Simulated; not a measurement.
## Molecular dynamics of LiTi2O4

Input file:

```yaml
accuracy: low
crystal:
  lattice:
    - [0.0, 4.239918, 4.239918]
    - [4.239918, 0.0, 4.239918]
    - [4.239918, 4.239918, 0.0]
  atoms:
    - { symbol: Li, position: [0.8385673, 0.74555941, 0.70110839] }
    - { symbol: Li, position: [0.39514589, 0.50069329, 0.52568966] }
    - { symbol: Ti, position: [0.15858886, 0.15844648, 0.10063521] }
    - { symbol: Ti, position: [0.20916282, 0.06443228, 0.64195426] }
    - { symbol: Ti, position: [0.08694756, 0.64507291, 0.16791638] }
    - { symbol: Ti, position: [0.61875565, 0.10620482, 0.08084314] }
    - { symbol: O, position: [0.32631988, 0.8475268, 0.95347213] }
    - { symbol: O, position: [0.39403353, 0.30212185, 0.35943814] }
    - { symbol: O, position: [0.94383735, 0.36276248, 0.30666326] }
    - { symbol: O, position: [0.87549518, 0.89479098, 0.35958111] }
    - { symbol: O, position: [0.92364057, 0.85746623, 0.90463159] }
    - { symbol: O, position: [0.37249769, 0.89934205, 0.34864724] }
    - { symbol: O, position: [0.36149461, 0.38551367, 0.88216055] }
    - { symbol: O, position: [0.91424452, 0.32314118, 0.83750556] }
basis:
  ecutwfc: 420.0
kpoints:
  mp_grid: { grid: [2, 2, 2] }
hamiltonian:
  xc: pbe
scf:
  occupations: { method: fermi_dirac, width: 0.05 }
  lower_state_search: "off"
md:
  timestep: 1
  n_steps: 390
  ensemble: nvt_langevin
  temperature: 1920.0
  initial_velocities: maxwell_boltzmann
  seed: 446965
  friction: 0.01
```

Launched with:

```bash
$ dft run input.yaml --threads 1 --pin off --max-ram 3072MiB --backend cpu --events-out ev --progress --plain --runs-dir out
```

It goes on from the last frame of an earlier run, with new velocities.

Output, in part (step lines):

```
md step     0: t =     0.00 fs  T =  1782.9 K  F+E_penalty+E_count = -14964.55085722 eV  E_kin = 3.226330 eV  (12 SCF iters)
md step     1: t =     1.00 fs  T =  1707.5 K  F+E_penalty+E_count = -14964.40916110 eV  E_kin = 3.089939 eV  (11 SCF iters)
md step     2: t =     2.00 fs  T =  1810.2 K  F+E_penalty+E_count = -14964.26035185 eV  E_kin = 3.275785 eV  (9 SCF iters)
md step     3: t =     3.00 fs  T =  1767.5 K  F+E_penalty+E_count = -14964.10626518 eV  E_kin = 3.198502 eV  (9 SCF iters)
md step     4: t =     4.00 fs  T =  1822.4 K  F+E_penalty+E_count = -14963.93379904 eV  E_kin = 3.297798 eV  (9 SCF iters)
md step     5: t =     5.00 fs  T =  1703.6 K  F+E_penalty+E_count = -14963.75189486 eV  E_kin = 3.082970 eV  (8 SCF iters)
md step     6: t =     6.00 fs  T =  1592.9 K  F+E_penalty+E_count = -14963.59003847 eV  E_kin = 2.882585 eV  (8 SCF iters)
md step     7: t =     7.00 fs  T =  1516.8 K  F+E_penalty+E_count = -14963.45877878 eV  E_kin = 2.744868 eV  (7 SCF iters)
[... lines left out ...]
md step   390: t =   390.00 fs  T =  2739.9 K  F+E_penalty+E_count = -14964.92632687 eV  E_kin = 4.958278 eV  (9 SCF iters)
```

The steps, from the saved trajectory:

```tsv
time (fs)	T (K)	potential energy less start (eV)
0.0	1783	0.000
13.0	1419	1.309
26.0	2196	-0.258
39.0	2146	0.229
52.0	1688	1.461
65.0	1628	1.475
78.0	2372	-0.076
91.0	2649	-0.294
104.0	1760	1.645
117.0	2362	-0.092
130.0	1971	0.980
143.0	2642	0.530
156.0	2082	1.078
169.0	1775	1.812
182.0	2258	1.116
195.0	2656	1.145
208.0	2719	1.395
221.0	1779	2.404
234.0	2004	2.177
247.0	2209	1.256
260.0	2537	0.747
273.0	2422	1.572
286.0	2850	1.228
299.0	2715	1.458
312.0	2489	1.542
325.0	2468	1.486
338.0	2444	0.995
351.0	2789	0.241
364.0	2251	0.508
377.0	2715	0.226
390.0	2740	-0.375
```

The run went to its last step. The mean temperature of the second half is 28 % above the set value. A run of 0.39 ps of so small a system gives no equilibrium averages. Limits of this set-up: coarse k mesh, low accuracy level.

Mean squared displacements from the first frame to the last, about the centre of mass: Li 0.42 Å², Ti 0.26 Å², O 0.11 Å².

Last frame:

```xyz
14
Lattice="0.0000 4.2399 4.2399 4.2399 0.0000 4.2399 4.2399 4.2399 0.0000" Properties=species:S:1:pos:R:3
Li 6.626 6.696 5.483
Li 4.379 4.490 3.666
Ti 1.151 1.377 0.816
Ti 3.234 3.355 0.251
Ti 3.464 1.475 2.776
Ti 1.531 3.724 2.526
O 7.490 5.415 4.706
O 3.336 3.632 2.380
O 3.108 5.674 4.776
O 5.735 5.827 7.254
O 7.849 7.858 6.967
O 5.673 3.459 4.983
O 5.719 5.885 2.711
O 5.331 7.854 4.567
```

The run took 27 min on 1 thread of Arm Neoverse V1, on a shared host, peak memory 0.49 GiB.
